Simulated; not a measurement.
**TeAs: convergence and cost**

Aim, for TeAs: relax the cell with several choices of dispersion correction.

Computed with an electronic-structure code (DFT r2SCAN, scalar-relativistic, plane waves, PAW for the base; runs at other levels say so in their headings and inputs, unless a step's input says otherwise).

1 further run of the same task is left out (set aside as unsound or not needed). Runs told in other sessions of the task aren't counted.

## (1) The structure to begin with

Symmetry: Fm-3m, No. 225, cubic system. The conventional cell has a = 5.935 Å, b = 5.935 Å, c = 5.935 Å, α = 90.00°, β = 90.00°, γ = 90.00°. Te (site symmetry m-3m) has 6 As at 2.97 Å in its first shell of neighbours. Around As (site symmetry m-3m) lie 6 Te at 2.97 Å.

As a file:

```cif
data_structure
_symmetry_space_group_name_H-M 'P 1'
_symmetry_Int_Tables_number 1
_cell_length_a 4.1969
_cell_length_b 4.1969
_cell_length_c 4.1969
_cell_angle_alpha 60.000
_cell_angle_beta 60.000
_cell_angle_gamma 60.000
_cell_volume 52.27
loop_
_atom_site_label
_atom_site_type_symbol
_atom_site_fract_x
_atom_site_fract_y
_atom_site_fract_z
_atom_site_occupancy
Te1 Te 0.50000 0.50000 0.50000 1
As1 As 0.00000 0.00000 0.00000 1
```

The structure comes from the Materials Project (structure only); it is used as listed.

## (2) The base run, which the others are set against

input.yaml reads:

```yaml
crystal:
  lattice:
    - [0.0, 2.967667, 2.967667]
    - [2.967667, 0.0, 2.967667]
    - [2.967667, 2.967667, 0.0]
  atoms:
    - { symbol: Te, position: [0.5, 0.5, 0.5] }
    - { symbol: As, position: [0.0, 0.0, 0.0] }
basis:
  ecutwfc: 500
kpoints:
  mp_grid: { grid: [12, 12, 12] }
hamiltonian:
  xc: r2scan
scf:
  occupations: { method: gaussian, width: 0.1 }
output:
  forces: true
  stress: true
  eigenvalues: true
  populations: true
```

It was run beforehand and gave: -5929.5459 eV/atom at zero smearing, pressure -1.06 GPa, largest force 0.000 eV/Å, no gap on the mesh, in 7 SCF cycles and 24 s.

## (3) Relaxation, dispersion correction: D3(BJ)

Changes to input.yaml since step 2:

```diff
@@ -14,2 +14,3 @@
   xc: r2scan
+  dispersion: d3bj
 scf:
@@ -20,2 +21,6 @@
   eigenvalues: true
-  populations: true
+relax:
+  adjacent_minimum: "off"
+  f_tol: 0.01
+  max_steps: 60
+  cell: { stress_tol: 0.05 }
```

On the command line:

```console
dft run input.yaml --threads 1 --pin off --max-ram 2560MiB --backend cpu --events-out ev --progress --plain --runs-dir out
```

The log of the run:

```text
Warning: the engine holds no damping parameters fitted to this dispersion correction and functional, so the run takes those fitted to r2scan beside the three-body term, which d3bj leaves out (hamiltonian.dispersion, under Limitations)
Warning: RAYON_NUM_THREADS=1 ignored (pool sized by the plan → 1); use --threads N
Engine: dft, x86_64-unknown-linux-gnu
Pseudopotentials: kind: paw
Pseudopotential: Te, paw, valence charge 16, recommended cutoff 500 eV (meta_gga), Te.paw
Pseudopotential: As, paw, valence charge 15, recommended cutoff 500 eV (meta_gga), As.paw
Functional definition: r2SCAN
  parameter k0 = 0.174
  parameter k1 = 0.065
  parameter a1 = 4.9479
  exchange = r2scan_x(k0 = k0, k1 = k1, a1 = a1)
  correlation = r2scan_c
Crystal: 2 atoms, lattice volume = 52.273 Å³
Basis set: ecut = 500 eV, 1363 PW (Γ), exchange–correlation on 128×128×128 points (64 copies of the dense FFT grid, shifted against one another)
Bands: 20, of which v1, the nominal top of the filled ones, is band 16 counted from 1 (15 counted from 0)
Symmetry: 48 space group operations
Space group: Fm-3m (ITA 225), of the structure as read, at distance tolerance 3.7e-5 Å
k-points: 72 of 1728
Non-local potential: Te, projectors of the file, l = 0: 2, l = 1: 2, l = 2: 2, l = 3: 2
Non-local potential: As, projectors of the file, l = 0: 2, l = 1: 2, l = 2: 3, l = 3: 1
PAW form: soft (Blöchl's): semilocal exchange-correlation on the pseudo side does not see the compensation charge
PAW frozen core: Te, regenerated for the run's functional (the file was generated under x = pbe(κ = 0.804, μ = 0.2195149727645171), c = pbe(β = 0.06672455060314922))
PAW frozen core: As, regenerated for the run's functional (the file was generated under x = pbe(κ = 0.804, μ = 0.2195149727645171), c = pbe(β = 0.06672455060314922))
PAW one-centre angular grid: Te, 590 points (default); XC on 160 Gauss nodes
PAW one-centre angular grid: As, 590 points (default); XC on 160 Gauss nodes
Initial density: superposition of atomic densities (neutral atoms: chi_scale 0, normalization atom), corrected by the library's trained network
Initial wavefunctions: pseudopotential atomic-orbital guess
Functional: x = r2scan, c = r2scan; τ floored in thin density (d = 2e-4 eV/Å³)
SCF iter   1: F=—  HF=-11859.506692 eV  |F-HF|=—  |Δ(HF+E_count)|=         —  Δρ=4.25e-3  dr2=1.90e-2  dr2_τ=7.29e-4  ethr=1.77e-3  ⟨swp⟩=5.5  Hψ=6860  notcnv=0
preconditioner: auto → Kerker (q_TF=auto, 2.501 Å⁻¹)  [metal: Δε(μ)=0.013 eV  Ē_g=10.635 eV  σ=0.100 eV  W_gap=0.07  n_scr=14 (ndim 8)  ℏωp=17.0 eV  f_vac=0.009  D(μ)=1.06/eV (n_scr^D=8)]
SCF iter   2: F=—  HF=-11859.512814 eV  |F-HF|=—  |Δ(HF+E_count)|=   6.12e-3  Δρ=2.33e-3  dr2=4.45e-3  dr2_τ=4.36e-5  ethr=6.14e-5  ⟨swp⟩=2.0  Hψ=3035  notcnv=0  defer=36
SCF iter   3: F=—  HF=-11859.512553 eV  |F-HF|=—  |Δ(HF+E_count)|=   2.60e-4  Δρ=1.15e-3  dr2=1.05e-3  dr2_τ=8.78e-6  ethr=1.44e-5  ⟨swp⟩=1.1  Hψ=1420  notcnv=0  defer=36
SCF iter   4: F=—  HF=-11859.512598 eV  |F-HF|=—  |Δ(HF+E_count)|=   4.46e-5  Δρ=3.44e-4  dr2=8.94e-5  dr2_τ=6.18e-7  ethr=3.40e-6  ⟨swp⟩=2.0  Hψ=1674  notcnv=0  defer=36
SCF iter   5: F=—  HF=-11859.512614 eV  |F-HF|=—  |Δ(HF+E_count)|=   1.57e-5  Δρ=1.07e-4  dr2=1.13e-5  dr2_τ=6.83e-8  ethr=2.88e-7  ⟨swp⟩=1.6  Hψ=1524  notcnv=0  defer=36
SCF iter   6: F=—  HF=-11859.512613 eV  |F-HF|=—  |Δ(HF+E_count)|=   3.82e-7  Δρ=2.58e-5  dr2=2.71e-7  dr2_τ=3.99e-9  ethr=3.66e-8  ⟨swp⟩=2.0  Hψ=1805  notcnv=0  defer=36
SCF iter   7: F=-11859.512613 eV  HF=-11859.512613 eV  |F-HF|=2.17e-9  |Δ(HF+E_count)|=  1.15e-10  Δρ=4.62e-6  dr2=7.92e-9  dr2_τ=3.76e-10  ethr=3.23e-10  ⟨swp⟩=7.8  Hψ=6569  notcnv=0
SCF 1 converged in 7 iterations: F = -11859.512613 eV  dr2 = 7.92e-9
relax step   1: F+E_penalty+E_count = -11859.51261331 eV  Δ(F+E_penalty+E_count) = +0.000e0 eV  max|allowed force component| = 2.301e-29 eV/Å  Δτ_max = 0.0000 Å  P = -2.358 GPa  Ω = 52.273 Å³  (7 SCF iters, dr2 threshold 1.00e-7 eV, accepted)
Crystal: 2 atoms, lattice volume = 48.961 Å³
Basis set: ecut = 500 eV, 1243 PW (Γ), exchange–correlation on 128×128×128 points (64 copies of the dense FFT grid, shifted against one another)
Initial density: handed on by an earlier stage of this run
Initial wavefunctions: those handed on with the density
iter 1 solved again at ethr=1.26e-5 eV; its pass at ethr=3.10e-3 eV (dr2=3.89e-3 eV) is discarded
SCF iter   1: F=—  HF=-11859.483092 eV  |F-HF|=—  |Δ(HF+E_count)|=         —  Δρ=2.04e-3  dr2=3.90e-3  dr2_τ=1.05e-2  ethr=1.26e-5  ⟨swp⟩=2.0  Hψ=8666  notcnv=0
preconditioner: auto → Kerker (q_TF=auto, 2.528 Å⁻¹)  [metal: Δε(μ)=0.051 eV  Ē_g=10.996 eV  σ=0.100 eV  W_gap=0.28  n_scr=14 (ndim 8)  ℏωp=17.6 eV  f_vac=0.003  D(μ)=1.13/eV (n_scr^D=8)]
SCF iter   2: F=—  HF=-11859.516537 eV  |F-HF|=—  |Δ(HF+E_count)|=   3.34e-2  Δρ=1.60e-3  dr2=2.12e-3  dr2_τ=1.00e-5  ethr=1.26e-5  ⟨swp⟩=2.9  Hψ=2492  notcnv=0
SCF iter   3: F=—  HF=-11859.516531 eV  |F-HF|=—  |Δ(HF+E_count)|=   6.39e-6  Δρ=5.25e-4  dr2=2.29e-4  dr2_τ=2.48e-6  ethr=6.85e-6  ⟨swp⟩=2.3  Hψ=2085  notcnv=0
SCF iter   4: F=—  HF=-11859.516443 eV  |F-HF|=—  |Δ(HF+E_count)|=   8.81e-5  Δρ=2.62e-4  dr2=5.23e-5  dr2_τ=4.30e-7  ethr=7.38e-7  ⟨swp⟩=2.0  Hψ=2201  notcnv=0
SCF iter   5: F=—  HF=-11859.516442 eV  |F-HF|=—  |Δ(HF+E_count)|=   1.09e-6  Δρ=1.13e-4  dr2=1.03e-5  dr2_τ=1.01e-7  ethr=1.69e-7  ⟨swp⟩=2.0  Hψ=1790  notcnv=0
SCF iter   6: F=—  HF=-11859.516442 eV  |F-HF|=—  |Δ(HF+E_count)|=   2.77e-7  Δρ=3.93e-5  dr2=1.02e-6  dr2_τ=1.27e-8  ethr=3.34e-8  ⟨swp⟩=2.6  Hψ=1876  notcnv=0
SCF iter   7: F=-11859.516442 eV  HF=-11859.516442 eV  |F-HF|=4.52e-8  |Δ(HF+E_count)|=   2.98e-7  Δρ=1.15e-5  dr2=4.27e-8  dr2_τ=1.24e-9  ethr=6.45e-10  ⟨swp⟩=6.0  Hψ=6022  notcnv=0
SCF 2 converged in 7 iterations: F = -11859.516442 eV  dr2 = 4.27e-8
relax step   2: F+E_penalty+E_count = -11859.51644227 eV  Δ(F+E_penalty+E_count) = -3.829e-3 eV  max|allowed force component| = 8.086e-30 eV/Å  Δτ_max = 0.0000 Å  P = +2.301 GPa  Ω = 48.961 Å³  energy of the carried Pulay correction = +3.730e-4 eV  (7 SCF iters, dr2 threshold 2.00e-7 eV, accepted)
Crystal: 2 atoms, lattice volume = 50.543 Å³
iter 1 solved again at ethr=3.05e-6 eV; its pass at ethr=3.10e-3 eV (dr2=9.44e-4 eV) is discarded
SCF iter   1: F=—  HF=-11859.516299 eV  |F-HF|=—  |Δ(HF+E_count)|=         —  Δρ=9.84e-4  dr2=9.61e-4  dr2_τ=2.63e-3  ethr=3.05e-6  ⟨swp⟩=2.0  Hψ=8621  notcnv=0
preconditioner: auto → LDOS  [metal: Δε(μ)=0.058 eV  Ē_g=10.775 eV  σ=0.100 eV  W_gap=0.32  n_scr=14 (ndim 8)  ℏωp=17.3 eV  f_vac=0.011  D(μ)=1.06/eV (n_scr^D=8)  β→1.0]
SCF iter   2: F=—  HF=-11859.526606 eV  |F-HF|=—  |Δ(HF+E_count)|=   1.03e-2  Δρ=4.08e-4  dr2=9.33e-5  dr2_τ=2.88e-6  ethr=3.05e-6  ⟨swp⟩=2.0  Hψ=2337  notcnv=0
preconditioner: auto → Kerker (q_TF=auto, 2.515 Å⁻¹)  [metal: Δε(μ)=0.050 eV  Ē_g=10.795 eV  σ=0.100 eV  W_gap=0.27  n_scr=14 (ndim 8)  ℏωp=17.3 eV  f_vac=0.009  D(μ)=1.06/eV (n_scr^D=8)  β→0.5]
SCF iter   3: F=—  HF=-11859.526634 eV  |F-HF|=—  |Δ(HF+E_count)|=   2.79e-5  Δρ=1.38e-4  dr2=1.21e-5  dr2_τ=3.25e-7  ethr=3.01e-7  ⟨swp⟩=2.0  Hψ=2193  notcnv=0
SCF iter   4: F=—  HF=-11859.526632 eV  |F-HF|=—  |Δ(HF+E_count)|=   1.36e-6  Δρ=7.16e-5  dr2=3.29e-6  dr2_τ=6.96e-8  ethr=3.89e-8  ⟨swp⟩=2.0  Hψ=2201  notcnv=0
SCF iter   5: F=—  HF=-11859.526634 eV  |F-HF|=—  |Δ(HF+E_count)|=   1.48e-6  Δρ=3.20e-5  dr2=6.37e-7  dr2_τ=1.00e-8  ethr=1.06e-8  ⟨swp⟩=2.0  Hψ=1816  notcnv=0
SCF iter   6: F=-11859.526634 eV  HF=-11859.526634 eV  |F-HF|=2.27e-9  |Δ(HF+E_count)|=   2.99e-7  Δρ=5.33e-6  dr2=1.71e-8  dr2_τ=3.00e-10  ethr=6.45e-10  ⟨swp⟩=5.6  Hψ=5962  notcnv=0
SCF 3 converged in 6 iterations: F = -11859.526634 eV  dr2 = 1.71e-8
relax step   3: F+E_penalty+E_count = -11859.52663427 eV  Δ(F+E_penalty+E_count) = -1.019e-2 eV  max|allowed force component| = 3.583e-30 eV/Å  Δτ_max = 0.0000 Å  P = -0.132 GPa  Ω = 50.543 Å³  energy of the carried Pulay correction = +1.919e-4 eV  (6 SCF iters, dr2 threshold 2.00e-7 eV, accepted)
Crystal: 2 atoms, lattice volume = 50.452 Å³
iter 1 solved again at ethr=1.13e-8 eV; its pass at ethr=3.10e-3 eV (dr2=3.49e-6 eV) is discarded
SCF iter   1: F=—  HF=-11859.526653 eV  |F-HF|=—  |Δ(HF+E_count)|=         —  Δρ=5.36e-5  dr2=2.91e-6  dr2_τ=8.13e-6  ethr=1.13e-8  ⟨swp⟩=2.9  Hψ=8091  notcnv=0
preconditioner: auto → Kerker (q_TF=auto, 2.516 Å⁻¹)  [metal: Δε(μ)=0.051 eV  Ē_g=10.806 eV  σ=0.100 eV  W_gap=0.28  n_scr=14 (ndim 8)  ℏωp=17.3 eV  f_vac=0.009  D(μ)=1.06/eV (n_scr^D=8)]
SCF iter   2: F=—  HF=-11859.526683 eV  |F-HF|=—  |Δ(HF+E_count)|=   2.99e-5  Δρ=4.32e-5  dr2=1.62e-6  dr2_τ=7.05e-9  ethr=9.39e-9  ⟨swp⟩=3.0  Hψ=2227  notcnv=0
SCF iter   3: F=—  HF=-11859.526683 eV  |F-HF|=—  |Δ(HF+E_count)|=   3.66e-8  Δρ=1.39e-5  dr2=1.55e-7  dr2_τ=1.93e-9  ethr=5.23e-9  ⟨swp⟩=2.7  Hψ=2214  notcnv=0
SCF iter   4: F=—  HF=-11859.526683 eV  |F-HF|=—  |Δ(HF+E_count)|=   4.92e-8  Δρ=7.52e-6  dr2=4.47e-8  dr2_τ=3.14e-10  ethr=1.41e-10  ⟨swp⟩=6.0  Hψ=6221  notcnv=0
SCF iter   5: F=-11859.526683 eV  HF=-11859.526683 eV  |F-HF|=5.46e-10  |Δ(HF+E_count)|=  1.78e-10  Δρ=3.52e-6  dr2=1.03e-8  dr2_τ=9.38e-11  ethr=1.41e-10  ⟨swp⟩=4.7  Hψ=4515  notcnv=0
SCF 4 converged in 5 iterations: F = -11859.526683 eV  dr2 = 1.03e-8
relax step   4: F+E_penalty+E_count = -11859.52668283 eV  Δ(F+E_penalty+E_count) = -4.856e-5 eV  max|allowed force component| = 1.157e-29 eV/Å  Δτ_max = 0.0000 Å  P = -0.003 GPa  Ω = 50.452 Å³  energy of the carried Pulay correction = +2.021e-4 eV  (5 SCF iters, dr2 threshold 4.37e-8 eV, accepted)
Initial wavefunctions: pseudopotential atomic-orbital guess (no wavefunctions were taken with the density)
iter 1 solved again at ethr=2.85e-8 eV; its pass at ethr=3.10e-3 eV (dr2=8.84e-6 eV) is discarded
SCF iter   1: F=—  HF=-11859.526494 eV  |F-HF|=—  |Δ(HF+E_count)|=         —  Δρ=1.76e-5  dr2=2.65e-8  dr2_τ=1.28e-7  ethr=2.85e-8  ⟨swp⟩=3.5  Hψ=10893  notcnv=0
preconditioner: auto → Kerker (q_TF=auto, 2.516 Å⁻¹)  [metal: Δε(μ)=0.051 eV  Ē_g=10.805 eV  σ=0.100 eV  W_gap=0.28  n_scr=14 (ndim 8)  ℏωp=17.3 eV  f_vac=0.009  D(μ)=1.06/eV (n_scr^D=8)]
SCF iter   2: F=—  HF=-11859.526495 eV  |F-HF|=—  |Δ(HF+E_count)|=   1.79e-6  Δρ=9.79e-6  dr2=1.17e-8  dr2_τ=1.91e-9  ethr=8.55e-11  ⟨swp⟩=2.0  Hψ=2498  notcnv=0
SCF iter   3: F=—  HF=-11859.526496 eV  |F-HF|=—  |Δ(HF+E_count)|=   3.50e-8  Δρ=2.59e-6  dr2=2.25e-9  dr2_τ=9.86e-11  ethr=3.78e-11  ⟨swp⟩=2.0  Hψ=1841  notcnv=0
SCF iter   4: F=—  HF=-11859.526496 eV  |F-HF|=—  |Δ(HF+E_count)|=   1.47e-9  Δρ=6.79e-7  dr2=2.81e-10  dr2_τ=6.27e-12  ethr=7.26e-12  ⟨swp⟩=3.0  Hψ=2211  notcnv=0
SCF iter   5: F=—  HF=-11859.526496 eV  |F-HF|=—  |Δ(HF+E_count)|=  6.18e-11  Δρ=2.77e-7  dr2=4.54e-11  dr2_τ=8.32e-13  ethr=1.00e-12  ⟨swp⟩=2.0  Hψ=1816  notcnv=0
SCF iter   6: F=-11859.526496 eV  HF=-11859.526496 eV  |F-HF|=3.64e-12  |Δ(HF+E_count)|=  1.09e-11  Δρ=4.69e-8  dr2=8.05e-13  dr2_τ=3.06e-14  ethr=1.00e-12  ⟨swp⟩=6.1  Hψ=5763  notcnv=0
SCF 5 converged in 6 iterations: F = -11859.526496 eV  dr2 = 8.05e-13
relax step   5: F+E_penalty+E_count = -11859.52649550 eV  Δ(F+E_penalty+E_count) = +1.873e-4 eV  max|allowed force component| = 9.335e-30 eV/Å  Δτ_max = 0.0000 Å  P = -0.006 GPa  Ω = 50.452 Å³  stress off target by 6.28e-3 GPa  SCF on the basis re-selected at this cell (its energy is not comparable with the rows above)  (6 SCF iters)
basis re-selected at this cell: Δ(F+E_penalty+E_count) = +1.873e-4 eV, ΔP = -0.003 GPa vs the last step (what re-selecting the basis moved, of the pressure what is left beyond the Pulay correction that the steps carried, after the strain that the cell walked since its last selection, with what the two solves' SCF thresholds leave and, on support functions, any second-order correction that the steps lacked; it is no measure of the basis error at this ecutwfc). This SCF's stress stands 6.28e-3 GPa from its target on what of the cell is left free (relax.cell.stress_tol is 5.00e-2 GPa) and its largest allowed force component is 9.33e-30 eV/Å (relax.f_tol is 1.00e-2 eV/Å): within both
SCF converged after 6 iterations
Free energy (F): -11859.526496 eV
Harris-Foulkes:  -11859.526496 eV  (|F-HF|=3.64e-12)
Internal energy: -11859.521185 eV  (E = F + TS)
E sigma→0 (E₀):  -11859.523840 eV
Entropy (-TS):   -0.005310 eV (-2.655 meV/atom)
Fermi energy:    10.883200 eV
--- Per-component energies (eV) ---
  E_band       = -486.272765
  E_kinetic    = 282.418532
  E_local      = -2742.618905  (includes V_loc(G=0)·N_el)
  E_nonlocal   = -981.123035
  E_hartree    = 1654.520870
  E_xc         = -189.264615
  E_vxc        = -196.263163  (∫ρ·V_xc dr)
  E_paw        = -6532.850877  (= ΣΔE_a)
  E_vpaw       = -169.102294  (= ΣTr[D̂ρ^β])
  E_aug_tail   = -0.000042  (compensation charges beyond the density's cutoff)
  E_vtau       = 11.374466  (kinetic-family band-sum trace: ∫τ·v_τ [+ j·A + Jᵃ·Aᵃ] dr)
  E_ewald      = -3348.997283
  E_disp       = -0.433277  (pairwise vdW)
  E_core_change = -1.172552  (= ΣΔE_core)
  E_smearing   = -0.005310  (= −TS)
  E_closure    = 0.000000  (closes the sum)
  Σ components = -11859.526496   (vs F -11859.526496, Δ=0.00e0)
--- Forces (eV/Å), atoms counted from 1 ---
  atom   1  Te     0.00000000    -0.00000000    -0.00000000
  atom   2  As    -0.00000000    -0.00000000    -0.00000000
  max |Σ_I F_I| component: 1.71e-29 eV/Å
--- Stress (GPa, compression-positive) ---
       -0.006282      -0.000000      -0.000000
       -0.000000      -0.006282      -0.000000
       -0.000000      -0.000000      -0.006282
  P = ⅓ Tr σ = -0.0063 GPa (-0.063 kbar)
--- Band table (eV; the first three rows and the last of 72) ---
  k-point 0: bands = ["-27.6166", "-27.6166", "-27.6162", "-27.6162", "-27.6162", "-25.9820", "-25.9820", "-25.9801", "-25.9801", "-25.9801", "-4.2627", "3.9637", "7.9931", "7.9931", "7.9931", "13.4168", "13.4168", "13.4168", "16.2098", "16.2098"]
  k-point 1: bands = ["-27.6165", "-27.6165", "-27.6161", "-27.6160", "-27.6160", "-25.9822", "-25.9822", "-25.9801", "-25.9801", "-25.9801", "-4.1794", "3.6269", "8.0126", "8.0126", "8.1853", "13.0581", "13.0581", "13.1750", "16.1578", "16.3753"]
  k-point 2: bands = ["-27.6163", "-27.6163", "-27.6159", "-27.6154", "-27.6154", "-25.9828", "-25.9828", "-25.9801", "-25.9800", "-25.9800", "-3.9306", "2.8051", "8.0784", "8.0784", "8.5867", "12.2674", "12.2674", "12.5982", "16.2378", "16.8632"]
  k-point 71: bands = ["-27.6162", "-27.6147", "-27.6147", "-27.6142", "-27.6123", "-25.9848", "-25.9840", "-25.9800", "-25.9800", "-25.9794", "-0.9865", "-0.4248", "4.7449", "4.7449", "9.7084", "10.2417", "16.1217", "16.1217", "16.7294", "16.7294"]
--- Relaxed structure (4 steps of the walk, 4 accepted, 1 SCFs on fresh bases) ---
  F+E_penalty+E_count = -11859.52649550 eV   max|allowed force component| = 9.335e-30 eV/Å   (the final SCF, on the basis selected at the relaxed cell)
  cell:  # Å, volume = 50.4523 Å³
    - [-5.572225193032715e-34, 2.932807328151069, 2.932807328151069]
    - [2.932807328151069, 3.5986065090539426e-34, 2.932807328151069]
    - [2.932807328151069, 2.932807328151069, 1.6306028484034156e-33]
  atoms:
    - { symbol: Te, position: [0.5, 0.5, 0.5] }
    - { symbol: As, position: [-1.0140172526422362e-35, 5.7460977649609486e-36, 1.1154189779062384e-35] }
```

Run time: 1.7 min. Hardware: 1 thread of Intel Xeon at 2.50GHz (Skylake/Cascade Lake), shared host; peak memory 0.57 GiB.

Step by step:

```
step  E - E(step 1) (eV/cell)  largest force component (eV/Å)  pressure (GPa)  volume (Å³)
   1                   0.0000                          0.0000           -2.36        52.27
   2                  -0.0038                          0.0000            2.30        48.96
   3                  -0.0140                          0.0000           -0.13        50.54
   4                  -0.0141                          0.0000            0.00        50.45
   5                  -0.0139                          0.0000           -0.01        50.45
```

Step 1 is the start. Step 5 repeats the geometry before it on a plane-wave basis chosen anew for that cell, so its energy need not be comparable with the rows above.

Lengths and angles in the start's conventional setting:

|  | before | after | change |
| --- | --- | --- | --- |
| a (Å) | 5.935 | 5.866 | -1.2 % |
| b (Å) | 5.935 | 5.866 | -1.2 % |
| c (Å) | 5.935 | 5.866 | -1.2 % |
| volume (Å³/atom) | 26.14 | 25.23 | -3.5 % |
| shortest distance (Å) | 2.968 | 2.933 | -1.2 % |
| space group (0.01 Å) | Fm-3m | Fm-3m | same |

The run keeps the 48 symmetry operations of the start, so it could not have lowered the symmetry.

This run gives -5929.7619 eV/atom at zero smearing, volume 25.23 Å³/atom and no gap on the mesh. The log warns that the dispersion damping parameters are borrowed.

(Part 1 of 4 ends here.)
